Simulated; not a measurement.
# C₂H₉NSi: single points with varied inputs

How do the results and run time of C₂H₉NSi respond when the settings are drawn wide?

The runs use an electronic-structure code, Gaussian basis; the settings change from run to run.

### 1 The relaxed structure

The structure was relaxed beforehand with PBE0-D4 in a triple-zeta def2 set.

SMILES `CC[SiH2]N`, 13 atoms, charge 0, spin multiplicity 1.

Atoms are counted from 1 here; the program's logs count them from 0.

Bond lengths: C1–C2 1.526 Å, C1–H5 1.093 Å, C1–H6 1.093 Å, C1–H7 1.093 Å, C2–Si3 1.871 Å, C2–H8 1.095 Å, C2–H9 1.097 Å, Si3–N4 1.724 Å, Si3–H10 1.498 Å, Si3–H11 1.490 Å, N4–H12 1.008 Å, N4–H13 1.007 Å. Angles: C2–C1–H5 111.4°, C2–C1–H6 111.7°, C2–C1–H7 111.5°, H5–C1–H6 107.4°, H5–C1–H7 107.2°, H6–C1–H7 107.5°, C1–C2–Si3 113.2°, C1–C2–H8 110.9°, C1–C2–H9 110.2°, Si3–C2–H8 108.1°, Si3–C2–H9 108.2°, H8–C2–H9 106.0°, C2–Si3–N4 110.3°, C2–Si3–H10 107.4°, C2–Si3–H11 111.3°, N4–Si3–H10 114.7°, N4–Si3–H11 106.2°, H10–Si3–H11 107.0° and more.

### 2 HF/def2-TZVPD

Options: unrestricted orbitals, finite nuclei, relativity set to scalar, high accuracy.

File in.yaml:

```yaml
crystal:
  periodic: [false, false, false]
  atoms:
    - {symbol: C, position_ang: [-1.322229, 1.330385, -0.520874]}
    - {symbol: C, position_ang: [-0.660039, 0.345609, 0.438443]}
    - {symbol: Si, position_ang: [0.768147, -0.585501, -0.331811]}
    - {symbol: N, position_ang: [1.481648, -1.646206, 0.824302]}
    - {symbol: H, position_ang: [-1.733547, 0.819424, -1.395690]}
    - {symbol: H, position_ang: [-2.143220, 1.870690, -0.042990]}
    - {symbol: H, position_ang: [-0.608909, 2.074000, -0.886144]}
    - {symbol: H, position_ang: [-1.385229, -0.387199, 0.806955]}
    - {symbol: H, position_ang: [-0.287041, 0.873738, 1.324314]}
    - {symbol: H, position_ang: [1.703703, 0.431085, -0.911502]}
    - {symbol: H, position_ang: [0.307877, -1.446852, -1.456757]}
    - {symbol: H, position_ang: [1.890447, -1.272924, 1.666352]}
    - {symbol: H, position_ang: [2.008793, -2.440948, 0.500204]}
basis:
  gaussian: {orbitals: def2-TZVPD, nuclear_model: gaussian}
magnetization: {spin_polarized: true, initial_magnetization: 0}
hamiltonian: {xc: {name: HF}, pseudopotentials: {relativity: scalar}}
accuracy: high
```

Run with:

```
$ dft run in.yaml --threads 4 --pin off --events-out ev --progress --plain --max-ram 10444MiB
```

What it wrote:

```text
Functional definition: HF
  name "HF"
  cite "Fock, Z. Phys. 61, 126 (1930) doi:10.1007/BF01340294"
  parent pbe
  exchange = exact_x
  correlation = 0
4001 factors; integrals over basis functions are off by at most 4.0e-9 eV
mean field evaluation 1: about -11562.0810 eV, gradient 3.0e1 eV
mean field evaluation 2: about -11562.0856 eV, gradient 3.0e1 eV
mean field evaluation 4: about -11566.2764 eV, gradient 2.7e0 eV
mean field evaluation 8: about -11566.3292 eV, gradient 2.2e-4 eV
mean field -11566.32922388 eV, -425.0547590382 hartree, gradient 1.4e-8 eV, S^2 0.000000; 0 other end points of the search recorded, 0 dependent functions left out
reference -11566.32922388 eV, -425.0547590382 hartree; 21, 21 occupied and 214, 214 virtual orbitals, 4001 factors
Total energy: -11566.32922388 eV, -425.0547590382 hartree
Relativity: scalar
```

Wall time 13 s (4 threads of Arm Neoverse V1, shared host); peak memory 1.6 GiB.

⟨S²⟩ 0.000.

### 3 revPBE/cc-pVDZ

Options: atoms shaken by 0.15 Å.

File in.yaml:

```yaml
crystal:
  periodic: [false, false, false]
  atoms:
    - {symbol: C, position_ang: [-1.378924, 1.474674, -0.556012]}
    - {symbol: C, position_ang: [-0.395499, 0.447080, 0.288723]}
    - {symbol: Si, position_ang: [0.696674, -0.621787, -0.353774]}
    - {symbol: N, position_ang: [1.567596, -1.513909, 0.978066]}
    - {symbol: H, position_ang: [-1.713445, 0.913615, -1.556670]}
    - {symbol: H, position_ang: [-2.223272, 2.024629, -0.200282]}
    - {symbol: H, position_ang: [-0.655038, 2.124335, -0.942103]}
    - {symbol: H, position_ang: [-1.464949, -0.238092, 1.016011]}
    - {symbol: H, position_ang: [-0.045235, 0.599789, 1.154268]}
    - {symbol: H, position_ang: [1.565885, 0.389087, -0.788762]}
    - {symbol: H, position_ang: [0.052087, -1.485940, -1.457259]}
    - {symbol: H, position_ang: [1.846061, -1.187930, 1.788468]}
    - {symbol: H, position_ang: [1.858456, -2.414980, 0.321589]}
basis:
  gaussian: {orbitals: cc-pVDZ}
hamiltonian: {xc: {name: revPBE}}
output: {forces: true}
```

Launched as before.

What it wrote (excerpt; [...] marks lines left out):

```text
Functional definition: revPBE
  name "revPBE"
  cite "Zhang & Yang, Phys. Rev. Lett. 80, 890 (1998) doi:10.1103/PhysRevLett.80.890"
  cite "Perdew, Burke & Ernzerhof, Phys. Rev. Lett. 77, 3865 (1996) doi:10.1103/PhysRevLett.77.3865"
[...]
1318 factors; their error is unknown
[...]
mean field -11581.25199511 eV, -425.6031607658 hartree, gradient 6.4e-5 eV, S^2 0.000000; 0 other end points of the search recorded, 0 dependent functions left out
[...]
reference -11581.25204182 eV, -425.6031624822 hartree; 21, 21 occupied and 84, 84 virtual orbitals, 1318 factors
Total energy: -11581.25204182 eV, -425.6031624822 hartree
Atom 0 at    -1.378924     1.474674    -0.556012 Å, force     1.990010    -3.752757    -1.662134 eV/Å
Atom 1 at    -0.395499     0.447080     0.288723 Å, force   -13.548901     0.753434    -2.577253 eV/Å
[...]
Atom 3 at     1.567596    -1.513909     0.978066 Å, force    -3.283144    -4.627432   -10.394288 eV/Å
Atom 4 at    -1.713445     0.913615    -1.556670 Å, force     0.354723     0.675449     1.933368 eV/Å
Atom 5 at    -2.223272     2.024629    -0.200282 Å, force    -0.835375     0.244102     1.263689 eV/Å
Atom 6 at    -0.655038     2.124335    -0.942103 Å, force     1.286303     2.161125    -1.002225 eV/Å
Atom 7 at    -1.464949    -0.238092     1.016011 Å, force     2.589733     0.886791    -2.003205 eV/Å
Atom 8 at    -0.045235     0.599789     1.154268 Å, force     3.225333     3.262579     7.583838 eV/Å
Atom 9 at     1.565885     0.389087    -0.788762 Å, force     1.956444     1.341083    -1.665663 eV/Å
Atom 10 at     0.052087    -1.485940    -1.457259 Å, force     0.696993    -0.129411     0.363947 eV/Å
Atom 11 at     1.846061    -1.187930     1.788468 Å, force     2.586270     1.546760     5.442339 eV/Å
Atom 12 at     1.858456    -2.414980     0.321589 Å, force     0.079808     2.430039     3.528805 eV/Å
Dipole moment:     0.054063    -0.006886     0.071085 e Å
```

It took 1.1 s on 4 threads of Arm Neoverse V1, shared host.

Largest force 13.812 eV/Å, dipole 0.43 D.

### 4 HSE06/cc-pVTZ

This run has atoms shaken by 0.15 Å, a point charge of 2.00 e beside it, D4 dispersion, the search for lower states set to off.

File in.yaml:

```yaml
crystal:
  periodic: [false, false, false]
  atoms:
    - {symbol: C, position_ang: [-1.675262, 1.519799, -0.638804]}
    - {symbol: C, position_ang: [-0.856887, 0.368909, 0.297593]}
    - {symbol: Si, position_ang: [0.537660, -0.700982, -0.233731]}
    - {symbol: N, position_ang: [1.603530, -1.732341, 0.789701]}
    - {symbol: H, position_ang: [-1.567915, 0.759508, -1.443837]}
    - {symbol: H, position_ang: [-2.264193, 2.043935, 0.056897]}
    - {symbol: H, position_ang: [-0.582142, 2.166482, -0.771344]}
    - {symbol: H, position_ang: [-1.295783, -0.301606, 1.043994]}
    - {symbol: H, position_ang: [-0.202228, 0.816532, 1.244041]}
    - {symbol: H, position_ang: [1.645209, 0.374232, -0.676802]}
    - {symbol: H, position_ang: [0.243867, -1.715460, -1.260899]}
    - {symbol: H, position_ang: [1.950656, -1.397424, 1.807498]}
    - {symbol: H, position_ang: [1.993781, -2.148189, 0.209462]}
basis:
  gaussian: {orbitals: cc-pVTZ, point_charges: [{charge: 2.00, position_ang: [5.706, 0.331, 0.447]}]}
hamiltonian: {xc: {name: HSE06}, dispersion: d4}
scf: {lower_state_search: off}
output: {forces: true}
```

Launched as before.

What it wrote (excerpt; [...] marks lines left out):

```text
Functional definition: HSE06
  name "HSE06"
  cite "Heyd, Scuseria & Ernzerhof, J. Chem. Phys. 118, 8207 (2003) doi:10.1063/1.1564060"
  cite "Krukau, Vydrov, Izmaylov & Scuseria, J. Chem. Phys. 125, 224106 (2006) doi:10.1063/1.2404663"
  cite "Heyd & Scuseria, J. Chem. Phys. 120, 7274 (2004) doi:10.1063/1.1668634"
  cite "Ernzerhof & Perdew, J. Chem. Phys. 109, 3313 (1998) doi:10.1063/1.476928"
  cite "Perdew, Burke & Ernzerhof, Phys. Rev. Lett. 77, 3865 (1996) doi:10.1103/PhysRevLett.77.3865"
  parent pbe
[...]
  # The whole range is PBE's own exchange, as in plane waves. The composition of these papers is wPBEh.
[...]
1348 factors; their error is unknown
126 factors; integrals over basis functions are off by at most 4.5e-7 eV
[...]
Atom 5 at    -2.264193     2.043935     0.056897 Å, force    -1.835574     0.309765    -0.270060 eV/Å
Atom 6 at    -0.582142     2.166482    -0.771344 Å, force    -3.470730    -1.125665    -0.120850 eV/Å
Atom 7 at    -1.295783    -0.301606     1.043994 Å, force    -1.752804    -0.167602    -0.632221 eV/Å
Atom 8 at    -0.202228     0.816532     1.244041 Å, force    -1.130265     0.104174    -2.125251 eV/Å
Atom 9 at     1.645209     0.374232    -0.676802 Å, force    -0.544889    -0.519650    -0.298310 eV/Å
Atom 10 at     0.243867    -1.715460    -1.260899 Å, force     0.045183     0.045274    -0.473905 eV/Å
Atom 11 at     1.950656    -1.397424     1.807498 Å, force    -0.827308    -1.729620    -3.881860 eV/Å
Atom 12 at     1.993781    -2.148189     0.209462 Å, force     9.265946    -9.622920   -11.004372 eV/Å
Dipole moment:    -0.720882     0.092355     0.177922 e Å
Checks for a lower state left out: stability, starts, cluster_reference, orbital_swaps, neighbouring_geometries, increment
```

Run time: 3.5 s. Hardware: 4 threads of Arm Neoverse V1, shared host; peak memory 0.68 GiB.

Largest force 21.024 eV/Å, dipole 3.59 D.

### 5 SPW92/def2-SVPD

This run has atoms shaken by 0.15 Å.

File in.yaml:

```yaml
crystal:
  periodic: [false, false, false]
  atoms:
    - {symbol: C, position_ang: [-1.293206, 1.654353, -0.576453]}
    - {symbol: C, position_ang: [-0.870821, 0.435719, 0.586674]}
    - {symbol: Si, position_ang: [0.769144, -0.520001, -0.288773]}
    - {symbol: N, position_ang: [1.512604, -1.629332, 0.659978]}
    - {symbol: H, position_ang: [-1.670366, 1.017061, -1.468265]}
    - {symbol: H, position_ang: [-2.127741, 1.998985, 0.044131]}
    - {symbol: H, position_ang: [-0.676961, 2.227576, -0.693311]}
    - {symbol: H, position_ang: [-1.541048, -0.373800, 0.838680]}
    - {symbol: H, position_ang: [0.128066, 1.035273, 1.328713]}
    - {symbol: H, position_ang: [1.944586, 0.310587, -1.168494]}
    - {symbol: H, position_ang: [0.229629, -1.462302, -1.587165]}
    - {symbol: H, position_ang: [1.939358, -1.266420, 1.850997]}
    - {symbol: H, position_ang: [2.033855, -2.626259, 0.570783]}
basis:
  gaussian: {orbitals: def2-SVPD}
hamiltonian: {xc: {name: SPW92}}
output: {forces: true}
```

Launched as before.

What it wrote (excerpt; [...] marks lines left out):

```text
Functional definition: SPW92
  name "SPW92"
  cite "Dirac, Proc. Camb. Phil. Soc. 26, 376 (1930) doi:10.1017/S0305004100016108"
  cite "Slater, Phys. Rev. 81, 385 (1951) doi:10.1103/PhysRev.81.385"
  cite "Perdew & Wang, Phys. Rev. B 45, 13244 (1992) doi:10.1103/PhysRevB.45.13244"
[...]
1317 factors; their error is unknown
[...]
mean field -11512.70733419 eV, -423.0841909381 hartree, gradient 3.0e-5 eV, S^2 0.000000; 0 other end points of the search recorded, 0 dependent functions left out
[...]
reference -11512.70738042 eV, -423.0841926372 hartree; 21, 21 occupied and 135, 135 virtual orbitals, 1317 factors
Total energy: -11512.70738042 eV, -423.0841926372 hartree
Atom 0 at    -1.293206     1.654353    -0.576453 Å, force   -13.891368   -16.416332     4.632374 eV/Å
Atom 1 at    -0.870821     0.435719     0.586674 Å, force     7.033460     3.734390    -2.571048 eV/Å
[...]
Atom 3 at     1.512604    -1.629332     0.659978 Å, force     4.450875    -3.383734     7.027627 eV/Å
Atom 4 at    -1.670366     1.017061    -1.468265 Å, force     0.534524     1.334362     0.909169 eV/Å
Atom 5 at    -2.127741     1.998985     0.044131 Å, force    -0.512272     0.795390    -0.609390 eV/Å
Atom 6 at    -0.676961     2.227576    -0.693311 Å, force    13.375374    12.072765    -2.675894 eV/Å
Atom 7 at    -1.541048    -0.373800     0.838680 Å, force    -0.601712    -0.157631     0.803370 eV/Å
Atom 8 at     0.128066     1.035273     1.328713 Å, force    -3.698105    -1.738672    -1.044828 eV/Å
Atom 9 at     1.944586     0.310587    -1.168494 Å, force    -1.529254    -0.163553     1.219663 eV/Å
Atom 10 at     0.229629    -1.462302    -1.587165 Å, force     0.413611     1.012064     1.424258 eV/Å
Atom 11 at     1.939358    -1.266420     1.850997 Å, force    -1.751148    -1.176197    -4.602067 eV/Å
Atom 12 at     2.033855    -2.626259     0.570783 Å, force    -1.774432     3.038885    -0.282883 eV/Å
Dipole moment:     0.075721    -0.047857     0.379204 e Å
```

Run time: 1.1 s. Hardware: 4 threads of Arm Neoverse V1, shared host.

Largest force 21.998 eV/Å, dipole 1.87 D.

[end of part 1 of 2]
